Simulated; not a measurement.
# TiO2: a test of stability by relaxation, part 2 of 4

This session takes TiO2 and sets out to relax the cell and disturb the structure and relax it again.

DFT PBE, scalar-relativistic, plane waves, PAW.

## (3) Relaxing cell and atoms

input.yaml reads:

```yaml
crystal:
  lattice:
    - [4.594, 0.0, 0.0]
    - [0.0, 4.594, 0.0]
    - [0.0, 0.0, 2.959]
  atoms:
    - { symbol: Ti, position: [0.0, 0.0, 0.0] }
    - { symbol: Ti, position: [0.5, 0.5, 0.5] }
    - { symbol: O, position: [0.306, 0.306, 0.0] }
    - { symbol: O, position: [0.194, 0.806, 0.5] }
    - { symbol: O, position: [0.694, 0.694, 0.0] }
    - { symbol: O, position: [0.806, 0.194, 0.5] }
basis:
  ecutwfc: 420
kpoints:
  mp_grid: { grid: [6, 6, 10] }
hamiltonian:
  xc: pbe
scf:
  occupations: { method: gaussian, width: 0.02 }
output:
  forces: true
  stress: true
  eigenvalues: true
  write_density: true
  write_potential: true
  elf: true
  volumetric_format: npy
relax:
  adjacent_minimum: "off"
  f_tol: 0.005
  max_steps: 80
  cell: { stress_tol: 0.05 }
```

The run is started by

```console
$ dft run input.yaml --threads 1 --pin off --max-ram 2560MiB --backend cpu --events-out ev --progress --plain --runs-dir out
```

The program printed:

```text
Warning: RAYON_NUM_THREADS=1 ignored (pool sized by the plan → 1); use --threads N
Engine: dft, x86_64-unknown-linux-gnu
Pseudopotentials: kind: paw
Pseudopotential: Ti, paw, valence charge 12, recommended cutoff 420 eV (normal), Ti.paw
Pseudopotential: O, paw, valence charge 6, recommended cutoff 420 eV (normal), O.paw
Functional definition: PBE
  parameter kappa = 0.804
  parameter beta = 0.06672455060314922
  exchange = pbe_x(kappa = kappa, mu = beta*pi^2/3)
  correlation = pbe_c(beta = beta)
Crystal: 6 atoms, lattice volume = 62.449 Å³
Basis set: ecut = 420 eV, 1217 PW (Γ), exchange–correlation on 64×64×40 points (8 copies of the dense FFT grid, shifted against one another)
Bands: 30, of which v1, the nominal top of the filled ones, is band 24 counted from 1 (23 counted from 0)
Symmetry: 16 space group operations
Space group: P42/mnm (ITA 136), of the structure as read, at distance tolerance 4.0e-5 Å
k-points: 60 of 360
Non-local potential: Ti, projectors of the file, l = 0: 3, l = 1: 2, l = 2: 3, l = 3: 1
Non-local potential: O, projectors of the file, l = 0: 2, l = 1: 2, l = 2: 1
PAW form: soft (Blöchl's): semilocal exchange-correlation on the pseudo side does not see the compensation charge
PAW one-centre angular grid: Ti, 590 points (default); XC on 64 Gauss nodes
PAW one-centre angular grid: O, 110 points (default); XC on 64 Gauss nodes
Initial density: superposition of atomic densities (neutral atoms: chi_scale 0, normalization atom), corrected by the library's trained network
Initial wavefunctions: pseudopotential atomic-orbital guess
Functional: x = pbe(κ = 0.804, μ = 0.2195149727645171), c = pbe(β = 0.06672455060314922)
SCF iter   1: F=—  HF=-7277.276293 eV  |F-HF|=—  |Δ(HF+E_count)|=         —  Δρ=2.20e-3  dr2=1.82e-3  ethr=1.77e-3  ⟨swp⟩=5.7  Hψ=7383  notcnv=0
preconditioner: auto → Resta (q_TF=auto, 2.611 Å⁻¹)  ε∞=8.9  [insulator: Δε(μ)=1.914 eV  Ē_g=9.432 eV  σ=0.020 eV  W_gap=1.00  n_scr=18 (ndim 8)  ℏωp=26.6 eV  f_vac=0.019  D(μ)=0.00/eV (n_scr^D=0)  ε∞_Penn≈8.9]
SCF iter   2: F=—  HF=-7277.277010 eV  |F-HF|=—  |Δ(HF+E_count)|=   7.17e-4  Δρ=1.31e-3  dr2=5.59e-4  ethr=3.80e-6  ⟨swp⟩=2.6  Hψ=3597  notcnv=0  defer=86
SCF iter   3: F=—  HF=-7277.277257 eV  |F-HF|=—  |Δ(HF+E_count)|=   2.48e-4  Δρ=6.49e-4  dr2=1.52e-4  ethr=1.16e-6  ⟨swp⟩=2.0  Hψ=2698  notcnv=0  defer=86
SCF iter   4: F=—  HF=-7277.277407 eV  |F-HF|=—  |Δ(HF+E_count)|=   1.49e-4  Δρ=1.80e-4  dr2=1.71e-5  ethr=3.17e-7  ⟨swp⟩=2.3  Hψ=2696  notcnv=0  defer=86
SCF iter   5: F=—  HF=-7277.277360 eV  |F-HF|=—  |Δ(HF+E_count)|=   4.73e-5  Δρ=3.58e-5  dr2=8.88e-7  ethr=3.56e-8  ⟨swp⟩=2.0  Hψ=2454  notcnv=0  defer=86
SCF iter   6: F=-7277.277360 eV  HF=-7277.277360 eV  |F-HF|=5.92e-8  |Δ(HF+E_count)|=   3.28e-7  Δρ=9.99e-6  dr2=7.72e-8  ethr=2.08e-10  ⟨swp⟩=9.0  Hψ=12129  notcnv=0
SCF 1 converged in 6 iterations: F = -7277.277360 eV  dr2 = 7.72e-8
relax step   1: F+E_penalty+E_count = -7277.27735999 eV  Δ(F+E_penalty+E_count) = +0.000e0 eV  max|allowed force component| = 1.649e-1 eV/Å  Δτ_max = 0.0000 Å  P = +5.407 GPa  Ω = 62.449 Å³  (6 SCF iters, dr2 threshold 1.00e-7 eV, accepted)
Crystal: 6 atoms, lattice volume = 63.466 Å³
Basis set: ecut = 420 eV, 1241 PW (Γ), exchange–correlation on 64×64×40 points (8 copies of the dense FFT grid, shifted against one another)
Initial density: handed on by an earlier stage of this run
Initial wavefunctions: those handed on with the density
iter 1 solved again at ethr=1.51e-5 eV; its pass at ethr=3.10e-3 eV (dr2=7.23e-3 eV) is discarded
SCF iter   1: F=—  HF=-7277.298915 eV  |F-HF|=—  |Δ(HF+E_count)|=         —  Δρ=3.74e-3  dr2=7.50e-3  ethr=1.51e-5  ⟨swp⟩=1.7  Hψ=9754  notcnv=0
preconditioner: auto → Resta (q_TF=auto, 2.604 Å⁻¹)  ε∞=9.0  [insulator: Δε(μ)=1.843 eV  Ē_g=9.330 eV  σ=0.020 eV  W_gap=1.00  n_scr=18 (ndim 8)  ℏωp=26.4 eV  f_vac=0.030  D(μ)=0.00/eV (n_scr^D=0)  ε∞_Penn≈9.0]
SCF iter   2: F=—  HF=-7277.297761 eV  |F-HF|=—  |Δ(HF+E_count)|=   1.15e-3  Δρ=1.93e-3  dr2=2.44e-3  ethr=1.51e-5  ⟨swp⟩=2.0  Hψ=3120  notcnv=0
SCF iter   3: F=—  HF=-7277.297444 eV  |F-HF|=—  |Δ(HF+E_count)|=   3.17e-4  Δρ=7.71e-4  dr2=4.24e-4  ethr=5.07e-6  ⟨swp⟩=2.0  Hψ=2846  notcnv=0
SCF iter   4: F=—  HF=-7277.297445 eV  |F-HF|=—  |Δ(HF+E_count)|=   5.41e-7  Δρ=2.24e-4  dr2=4.78e-5  ethr=8.82e-7  ⟨swp⟩=2.6  Hψ=2706  notcnv=0
SCF iter   5: F=—  HF=-7277.297458 eV  |F-HF|=—  |Δ(HF+E_count)|=   1.30e-5  Δρ=5.03e-5  dr2=1.66e-6  ethr=9.96e-8  ⟨swp⟩=2.0  Hψ=2690  notcnv=0
SCF iter   6: F=-7277.297460 eV  HF=-7277.297460 eV  |F-HF|=4.83e-8  |Δ(HF+E_count)|=   1.86e-6  Δρ=1.20e-5  dr2=1.17e-7  ethr=1.25e-9  ⟨swp⟩=9.8  Hψ=12249  notcnv=0
SCF 2 converged in 6 iterations: F = -7277.297460 eV  dr2 = 1.17e-7
relax step   2: F+E_penalty+E_count = -7277.29745962 eV  Δ(F+E_penalty+E_count) = -2.010e-2 eV  max|allowed force component| = 1.494e-4 eV/Å  Δτ_max = 0.0075 Å  P = +1.413 GPa  Ω = 63.466 Å³  energy of the carried Pulay correction = -4.649e-3 eV  (6 SCF iters, dr2 threshold 6.00e-7 eV, accepted)
Crystal: 6 atoms, lattice volume = 63.841 Å³
iter 1 solved again at ethr=1.45e-6 eV; its pass at ethr=3.10e-3 eV (dr2=6.98e-4 eV) is discarded
SCF iter   1: F=—  HF=-7277.297793 eV  |F-HF|=—  |Δ(HF+E_count)|=         —  Δρ=1.04e-3  dr2=5.67e-4  ethr=1.45e-6  ⟨swp⟩=2.0  Hψ=9683  notcnv=0
preconditioner: auto → Resta (q_TF=auto, 2.602 Å⁻¹)  ε∞=9.0  [insulator: Δε(μ)=1.856 eV  Ē_g=9.305 eV  σ=0.020 eV  W_gap=1.00  n_scr=18 (ndim 8)  ℏωp=26.3 eV  f_vac=0.025  D(μ)=0.00/eV (n_scr^D=0)  ε∞_Penn≈9.0]
SCF iter   2: F=—  HF=-7277.297714 eV  |F-HF|=—  |Δ(HF+E_count)|=   7.85e-5  Δρ=5.05e-4  dr2=1.95e-4  ethr=1.18e-6  ⟨swp⟩=2.0  Hψ=2760  notcnv=0
SCF iter   3: F=—  HF=-7277.297690 eV  |F-HF|=—  |Δ(HF+E_count)|=   2.48e-5  Δρ=2.36e-4  dr2=4.33e-5  ethr=4.06e-7  ⟨swp⟩=2.0  Hψ=2222  notcnv=0
SCF iter   4: F=—  HF=-7277.297686 eV  |F-HF|=—  |Δ(HF+E_count)|=   3.28e-6  Δρ=1.02e-4  dr2=1.01e-5  ethr=9.01e-8  ⟨swp⟩=2.0  Hψ=2761  notcnv=0
SCF iter   5: F=-7277.297687 eV  HF=-7277.297687 eV  |F-HF|=2.77e-7  |Δ(HF+E_count)|=   8.05e-7  Δρ=2.33e-5  dr2=5.43e-7  ethr=1.25e-9  ⟨swp⟩=6.8  Hψ=11552  notcnv=0
SCF 3 converged in 5 iterations: F = -7277.297687 eV  dr2 = 5.43e-7
relax step   3: F+E_penalty+E_count = -7277.29768733 eV  Δ(F+E_penalty+E_count) = -2.277e-4 eV  max|allowed force component| = 4.014e-3 eV/Å  Δτ_max = 0.0019 Å  P = -0.015 GPa  Ω = 63.841 Å³  energy of the carried Pulay correction = -6.343e-3 eV  (5 SCF iters, dr2 threshold 6.00e-7 eV, accepted)
Crystal: 6 atoms, lattice volume = 63.837 Å³
iter 1 solved again at ethr=1.51e-9 eV; its pass at ethr=3.10e-3 eV (dr2=7.23e-7 eV) is discarded
SCF iter   1: F=—  HF=-7277.297685 eV  |F-HF|=—  |Δ(HF+E_count)|=         —  Δρ=3.67e-5  dr2=6.71e-7  ethr=1.51e-9  ⟨swp⟩=2.9  Hψ=9786  notcnv=0
preconditioner: auto → Resta (q_TF=auto, 2.602 Å⁻¹)  ε∞=9.0  [insulator: Δε(μ)=1.860 eV  Ē_g=9.309 eV  σ=0.020 eV  W_gap=1.00  n_scr=18 (ndim 8)  ℏωp=26.3 eV  f_vac=0.024  D(μ)=0.00/eV (n_scr^D=0)  ε∞_Penn≈9.0]
SCF iter   2: F=—  HF=-7277.297713 eV  |F-HF|=—  |Δ(HF+E_count)|=   2.72e-5  Δρ=2.33e-5  dr2=3.52e-7  ethr=1.40e-9  ⟨swp⟩=2.7  Hψ=3181  notcnv=0
SCF iter   3: F=—  HF=-7277.297713 eV  |F-HF|=—  |Δ(HF+E_count)|=   1.32e-7  Δρ=1.47e-5  dr2=1.67e-7  ethr=7.33e-10  ⟨swp⟩=2.0  Hψ=2172  notcnv=0
SCF iter   4: F=-7277.297713 eV  HF=-7277.297713 eV  |F-HF|=4.77e-10  |Δ(HF+E_count)|=   8.59e-8  Δρ=3.20e-6  dr2=4.23e-9  ethr=2.42e-11  ⟨swp⟩=5.9  Hψ=10781  notcnv=0
SCF 4 converged in 4 iterations: F = -7277.297713 eV  dr2 = 4.23e-9
relax step   4: F+E_penalty+E_count = -7277.29771276 eV  Δ(F+E_penalty+E_count) = -2.543e-5 eV  max|allowed force component| = 4.247e-4 eV/Å  Δτ_max = 0.0003 Å  P = -0.001 GPa  Ω = 63.837 Å³  energy of the carried Pulay correction = -6.324e-3 eV  (4 SCF iters, dr2 threshold 1.16e-8 eV, accepted)
Initial wavefunctions: pseudopotential atomic-orbital guess (no wavefunctions were taken with the density)
iter 1 solved again at ethr=1.85e-8 eV; its pass at ethr=3.10e-3 eV (dr2=8.88e-6 eV) is discarded
SCF iter   1: F=—  HF=-7277.305123 eV  |F-HF|=—  |Δ(HF+E_count)|=         —  Δρ=2.53e-4  dr2=5.59e-6  ethr=1.85e-8  ⟨swp⟩=3.0  Hψ=12065  notcnv=0
preconditioner: auto → Resta (q_TF=auto, 2.602 Å⁻¹)  ε∞=9.0  [insulator: Δε(μ)=1.860 eV  Ē_g=9.310 eV  σ=0.020 eV  W_gap=1.00  n_scr=18 (ndim 8)  ℏωp=26.3 eV  f_vac=0.024  D(μ)=0.00/eV (n_scr^D=0)  ε∞_Penn≈9.0]
SCF iter   2: F=—  HF=-7277.305212 eV  |F-HF|=—  |Δ(HF+E_count)|=   8.92e-5  Δρ=1.29e-4  dr2=2.75e-6  ethr=1.16e-8  ⟨swp⟩=2.0  Hψ=2760  notcnv=0
SCF iter   3: F=—  HF=-7277.305227 eV  |F-HF|=—  |Δ(HF+E_count)|=   1.48e-5  Δρ=6.55e-5  dr2=5.28e-7  ethr=5.73e-9  ⟨swp⟩=2.1  Hψ=2350  notcnv=0
SCF iter   4: F=—  HF=-7277.305231 eV  |F-HF|=—  |Δ(HF+E_count)|=   4.56e-6  Δρ=8.00e-6  dr2=1.42e-8  ethr=1.10e-9  ⟨swp⟩=2.0  Hψ=2760  notcnv=0
SCF iter   5: F=—  HF=-7277.305231 eV  |F-HF|=—  |Δ(HF+E_count)|=   2.53e-8  Δρ=1.02e-6  dr2=7.86e-10  ethr=2.97e-11  ⟨swp⟩=2.6  Hψ=3042  notcnv=0
SCF iter   6: F=-7277.305231 eV  HF=-7277.305231 eV  |F-HF|=2.36e-11  |Δ(HF+E_count)|=  5.39e-10  Δρ=2.49e-7  dr2=4.55e-11  ethr=1.00e-12  ⟨swp⟩=4.1  Hψ=9030  notcnv=0
SCF 5 converged in 6 iterations: F = -7277.305231 eV  dr2 = 4.55e-11
relax step   5: F+E_penalty+E_count = -7277.30523139 eV  Δ(F+E_penalty+E_count) = -7.519e-3 eV  max|allowed force component| = 5.104e-4 eV/Å  Δτ_max = 0.0000 Å  P = +0.204 GPa  Ω = 63.837 Å³  stress off target by 2.41e-1 GPa  SCF on the basis re-selected at this cell (its energy is not comparable with the rows above)  (6 SCF iters)
basis re-selected at this cell: Δ(F+E_penalty+E_count) = -7.519e-3 eV, ΔP = +0.205 GPa vs the last step (what re-selecting the basis moved, of the pressure what is left beyond the Pulay correction that the steps carried, after the strain that the cell walked since its last selection, with what the two solves' SCF thresholds leave and, on support functions, any second-order correction that the steps lacked; it is no measure of the basis error at this ecutwfc). This SCF's stress stands 2.41e-1 GPa from its target on what of the cell is left free (relax.cell.stress_tol is 5.00e-2 GPa) and its largest allowed force component is 5.10e-4 eV/Å (relax.f_tol is 5.00e-3 eV/Å): not within both, so this SCF does not close the relaxation
Crystal: 6 atoms, lattice volume = 63.899 Å³
iter 1 solved again at ethr=5.89e-8 eV; its pass at ethr=3.10e-3 eV (dr2=2.83e-5 eV) is discarded
SCF iter   1: F=—  HF=-7277.304977 eV  |F-HF|=—  |Δ(HF+E_count)|=         —  Δρ=2.17e-4  dr2=2.70e-5  ethr=5.89e-8  ⟨swp⟩=2.0  Hψ=9455  notcnv=0
preconditioner: auto → Resta (q_TF=auto, 2.601 Å⁻¹)  ε∞=9.0  [insulator: Δε(μ)=1.857 eV  Ē_g=9.303 eV  σ=0.020 eV  W_gap=1.00  n_scr=18 (ndim 8)  ℏωp=26.3 eV  f_vac=0.024  D(μ)=0.00/eV (n_scr^D=0)  ε∞_Penn≈9.0]
SCF iter   2: F=—  HF=-7277.305002 eV  |F-HF|=—  |Δ(HF+E_count)|=   2.54e-5  Δρ=1.18e-4  dr2=8.56e-6  ethr=5.64e-8  ⟨swp⟩=2.0  Hψ=2760  notcnv=0
SCF iter   3: F=—  HF=-7277.305001 eV  |F-HF|=—  |Δ(HF+E_count)|=   1.19e-6  Δρ=4.33e-5  dr2=1.24e-6  ethr=1.78e-8  ⟨swp⟩=2.1  Hψ=2279  notcnv=0
SCF iter   4: F=-7277.305001 eV  HF=-7277.305001 eV  |F-HF|=4.05e-8  |Δ(HF+E_count)|=   9.90e-9  Δρ=1.18e-5  dr2=1.02e-7  ethr=3.02e-10  ⟨swp⟩=6.1  Hψ=11285  notcnv=0
SCF 6 converged in 4 iterations: F = -7277.305001 eV  dr2 = 1.02e-7
relax step   6: F+E_penalty+E_count = -7277.30500087 eV  Δ(F+E_penalty+E_count) = +2.305e-4 eV  max|allowed force component| = 1.355e-3 eV/Å  Δτ_max = 0.0001 Å  P = +0.008 GPa  Ω = 63.899 Å³  energy of the carried Pulay correction = -2.818e-4 eV  (4 SCF iters, dr2 threshold 1.45e-7 eV, accepted)
iter 1 solved again at ethr=1.01e-8 eV; its pass at ethr=3.10e-3 eV (dr2=4.83e-6 eV) is discarded
SCF iter   1: F=—  HF=-7277.305165 eV  |F-HF|=—  |Δ(HF+E_count)|=         —  Δρ=1.35e-5  dr2=1.02e-7  ethr=1.01e-8  ⟨swp⟩=3.1  Hψ=12279  notcnv=0
preconditioner: auto → Resta (q_TF=auto, 2.601 Å⁻¹)  ε∞=9.0  [insulator: Δε(μ)=1.859 eV  Ē_g=9.304 eV  σ=0.020 eV  W_gap=1.00  n_scr=18 (ndim 8)  ℏωp=26.3 eV  f_vac=0.024  D(μ)=0.00/eV (n_scr^D=0)  ε∞_Penn≈9.0]
SCF iter   2: F=—  HF=-7277.305193 eV  |F-HF|=—  |Δ(HF+E_count)|=   2.89e-5  Δρ=9.14e-6  dr2=5.25e-8  ethr=2.12e-10  ⟨swp⟩=2.0  Hψ=3207  notcnv=0
SCF iter   3: F=—  HF=-7277.305193 eV  |F-HF|=—  |Δ(HF+E_count)|=   3.20e-8  Δρ=3.20e-6  dr2=3.14e-9  ethr=1.09e-10  ⟨swp⟩=2.0  Hψ=2503  notcnv=0
SCF iter   4: F=—  HF=-7277.305193 eV  |F-HF|=—  |Δ(HF+E_count)|=   1.62e-9  Δρ=1.83e-6  dr2=1.33e-9  ethr=6.54e-12  ⟨swp⟩=2.0  Hψ=2760  notcnv=0
SCF iter   5: F=—  HF=-7277.305193 eV  |F-HF|=—  |Δ(HF+E_count)|=  2.75e-10  Δρ=1.10e-6  dr2=4.10e-10  ethr=2.76e-12  ⟨swp⟩=2.2  Hψ=2638  notcnv=0
SCF iter   6: F=—  HF=-7277.305193 eV  |F-HF|=—  |Δ(HF+E_count)|=  1.99e-10  Δρ=4.46e-7  dr2=7.01e-11  ethr=1.00e-12  ⟨swp⟩=2.5  Hψ=2408  notcnv=0
SCF iter   7: F=-7277.305193 eV  HF=-7277.305193 eV  |F-HF|=9.09e-13  |Δ(HF+E_count)|=  4.18e-11  Δρ=8.42e-8  dr2=4.55e-12  ethr=1.00e-12  ⟨swp⟩=5.7  Hψ=7410  notcnv=0
SCF 7 converged in 7 iterations: F = -7277.305193 eV  dr2 = 4.55e-12
relax step   7: F+E_penalty+E_count = -7277.30519346 eV  Δ(F+E_penalty+E_count) = -1.926e-4 eV  max|allowed force component| = 1.375e-3 eV/Å  Δτ_max = 0.0000 Å  P = +0.011 GPa  Ω = 63.899 Å³  stress off target by 2.30e-2 GPa  SCF on the basis re-selected at this cell (its energy is not comparable with the rows above)  (7 SCF iters)
basis re-selected at this cell: Δ(F+E_penalty+E_count) = -1.926e-4 eV, ΔP = +0.003 GPa vs the last step (what re-selecting the basis moved, of the pressure what is left beyond the Pulay correction that the steps carried, after the strain that the cell walked since its last selection, with what the two solves' SCF thresholds leave and, on support functions, any second-order correction that the steps lacked; it is no measure of the basis error at this ecutwfc). This SCF's stress stands 2.30e-2 GPa from its target on what of the cell is left free (relax.cell.stress_tol is 5.00e-2 GPa) and its largest allowed force component is 1.38e-3 eV/Å (relax.f_tol is 5.00e-3 eV/Å): within both
SCF converged after 7 iterations
Free energy (F): -7277.305193 eV
Harris-Foulkes:  -7277.305193 eV  (|F-HF|=9.09e-13)
Internal energy: -7277.305193 eV  (E = F + TS)
E sigma→0 (E₀):  -7277.305193 eV
Fermi energy:    9.692252 eV
--- Per-component energies (eV) ---
  E_band       = -406.832176
  E_kinetic    = 1244.039848
  E_local      = -3130.192548  (includes V_loc(G=0)·N_el)
  E_nonlocal   = 196.260358
  E_hartree    = 1190.601587
  E_xc         = -492.101030
  E_vxc        = -623.173667  (∫ρ·V_xc dr)
  E_paw        = -2721.453188  (= ΣΔE_a)
  E_vpaw       = -474.979635  (= ΣTr[D̂ρ^β])
  E_aug_tail   = 0.010243  (compensation charges beyond the density's cutoff)
  E_ewald      = -3564.470462
  E_smearing   = -0.000000  (= −TS)
  E_closure    = -0.000000  (closes the sum)
  Σ components = -7277.305193   (vs F -7277.305193, Δ=0.00e0)
--- Forces (eV/Å), atoms counted from 1 ---
  atom   1  Ti     0.00000000     0.00000000    -0.00000000
  atom   2  Ti     0.00000000     0.00000000     0.00000000
  atom   3  O      0.00137533     0.00137533    -0.00000000
  atom   4  O     -0.00137533     0.00137533     0.00000000
  atom   5  O     -0.00137533    -0.00137533     0.00000000
  atom   6  O      0.00137533    -0.00137533    -0.00000000
  max |Σ_I F_I| component: 8.67e-19 eV/Å
--- Stress (GPa, compression-positive) ---
        0.022994       0.000000       0.000000
        0.000000       0.022994       0.000000
        0.000000       0.000000      -0.011752
  P = ⅓ Tr σ = 0.0114 GPa (0.114 kbar)
--- Band table (eV; the first three rows and the last of 60) ---
  k-point 0: bands = ["-48.1370", "-48.1222", "-24.4347", "-24.4347", "-24.2835", "-24.2835", "-24.2422", "-24.2117", "-9.3133", "-8.1834", "-7.4958", "-7.4958", "3.1230", "3.5581", "4.0273", "5.0569", "5.0569", "6.2588", "6.2588", "6.8794", "8.1010", "8.3354", "8.3354", "8.7628", "10.6217", "10.9061", "11.1742", "11.2505", "11.2505", "13.0028"]
  k-point 1: bands = ["-48.1329", "-48.1188", "-24.4241", "-24.4241", "-24.2840", "-24.2815", "-24.2815", "-24.2556", "-9.2114", "-8.1250", "-7.5429", "-7.5429", "3.2677", "3.6676", "4.1408", "4.9303", "4.9303", "6.4747", "6.4747", "6.5732", "7.6817", "8.1385", "8.1385", "8.7255", "10.8701", "11.0034", "11.1020", "11.3749", "11.3749", "13.1562"]
  k-point 2: bands = ["-48.1221", "-48.1101", "-24.3953", "-24.3953", "-24.3920", "-24.3691", "-24.2768", "-24.2768", "-8.9329", "-7.9813", "-7.6658", "-7.6658", "3.6623", "3.9565", "4.4759", "4.7784", "4.7784", "5.8895", "6.8140", "6.8600", "6.8600", "7.6355", "7.6355", "8.5444", "10.9804", "11.1902", "11.3365", "11.6770", "11.6770", "12.9302"]
  k-point 59: bands = ["-48.0904", "-48.0904", "-24.6601", "-24.6601", "-24.3004", "-24.3004", "-24.2866", "-24.2866", "-8.0699", "-8.0699", "-7.7857", "-7.7857", "4.2023", "4.2023", "4.3040", "4.3040", "5.3283", "5.3283", "6.0572", "6.0572", "7.5541", "7.5541", "8.0966", "8.0966", "11.3184", "11.3184", "11.9317", "11.9317", "11.9669", "11.9669"]
--- Relaxed structure (5 steps of the walk, 5 accepted, 2 SCFs on fresh bases) ---
  F+E_penalty+E_count = -7277.30519346 eV   max|allowed force component| = 1.375e-3 eV/Å   (the final SCF, on the basis selected at the relaxed cell)
  cell:  # Å, volume = 63.8986 Å³
    - [4.6430645110193325, -8.362839501209915e-35, 0.0]
    - [-8.362839501209915e-35, 4.6430645110193325, 0.0]
    - [0.0, 0.0, 2.964024398980055]
  atoms:
    - { symbol: Ti, position: [-4.523409150915427e-20, -3.343389372415745e-20, 0.0] }
    - { symbol: Ti, position: [0.5, 0.5, 0.5000000000000001] }
    - { symbol: O, position: [0.3051105258452263, 0.3051105258452263, 0.0] }
    - { symbol: O, position: [0.19488947415477376, 0.8051105258452265, 0.5000000000000001] }
    - { symbol: O, position: [0.6948894741547735, 0.6948894741547735, 0.0] }
    - { symbol: O, position: [0.8051105258452265, 0.19488947415477376, 0.5000000000000001] }
```

Wall time 35 s (1 thread of Intel Xeon 6975P-C (Granite Rapids), shared host); peak memory 0.46 GiB.

The steps of the relaxation:

```
step  energy from step 1 (eV/cell)  largest force component (eV/Å)  pressure (GPa)  volume (Å³)
   1                        0.0000                          0.1649            5.41        62.45
   2                       -0.0201                          0.0001            1.41        63.47
   3                       -0.0203                          0.0040           -0.02        63.84
   4                       -0.0204                          0.0004            0.00        63.84
   5                       -0.0279                          0.0005            0.20        63.84
   6                       -0.0276                          0.0014            0.01        63.90
   7                       -0.0278                          0.0014            0.01        63.90
```

Step 1 is the start. Steps 5, 7 each repeat the geometry before them on a plane-wave basis chosen anew, so the energy can jump there without any move.

|  | before | after | change |
| --- | --- | --- | --- |
| a (Å) | 4.594 | 4.643 | +1.1 % |
| b (Å) | 4.594 | 4.643 | +1.1 % |
| c (Å) | 2.959 | 2.964 | +0.2 % |
| volume (Å³/atom) | 10.41 | 10.65 | +2.3 % |
| shortest distance (Å) | 1.944 | 1.958 | +0.7 % |
| space group (0.01 Å) | P4_2/mnm | P4_2/mnm | same |

The run keeps the 16 symmetry operations of the start, so it could not have lowered the symmetry.

Density in a lattice plane of the grid's cell (edges 4.64 and 4.64 Å, at 0.000 of the third edge), which holds Ti and O.

Ten even steps from '0' (0.03 e/Å³) to '9' (10.00 e/Å³):
```
986200000000000000000368
553100000000000000000135
211000000000000011100011
000000000000001233210000
000000000000002456421000
000000000000012577631000
000000000000002466521000
000000000000001233210000
000000000000000111100000
000000000000000000000000
000000111100000000000000
000001233210000000000000
000012566420000000000000
000013677521000000000000
000012465420000000000000
000001233210000000000000
211000111000000000000011
553100000000000000000135
986300000000000000000268
997310000000000000001379
```
Columns run along the first of these edges and rows up along the second, over one cell in 24 and 20 even steps from the bottom left corner. Atoms in the plane (fractional): Ti at (1.00, 1.00), O at (0.31, 0.31), O at (0.69, 0.69).

ELF in the same plane.

Ten even steps from '0' (0.00) to '9' (0.83):
```
136740000000012332114773
677520000000135777522577
654200000001468999963245
110000000002689999997311
000000000014799976899731
000000000014899743699952
000000000013799855799862
000000011112589988999851
000012343211257999998530
000246787642124678764200
003589999975211234321000
015899988998521111000000
026899755899731000000000
025999634799841000000000
013799867999741000000000
111379999998620000000001
654236999986410000000245
677522577753100000002577
137741123321000000004763
005741000000000000014750
```
Columns run along the first of these edges and rows up along the second, over one cell in 24 and 20 even steps from the bottom left corner. Atoms in the plane (fractional): Ti at (1.00, 1.00), O at (0.31, 0.31), O at (0.69, 0.69).

Both are smooth fields of the valence electrons: close to the nuclei they are not physical.

Outside the cores ELF peaks at 0.83 in the shell around O, 0.6 Å from O.

(Part 2 of 4 ends here.)
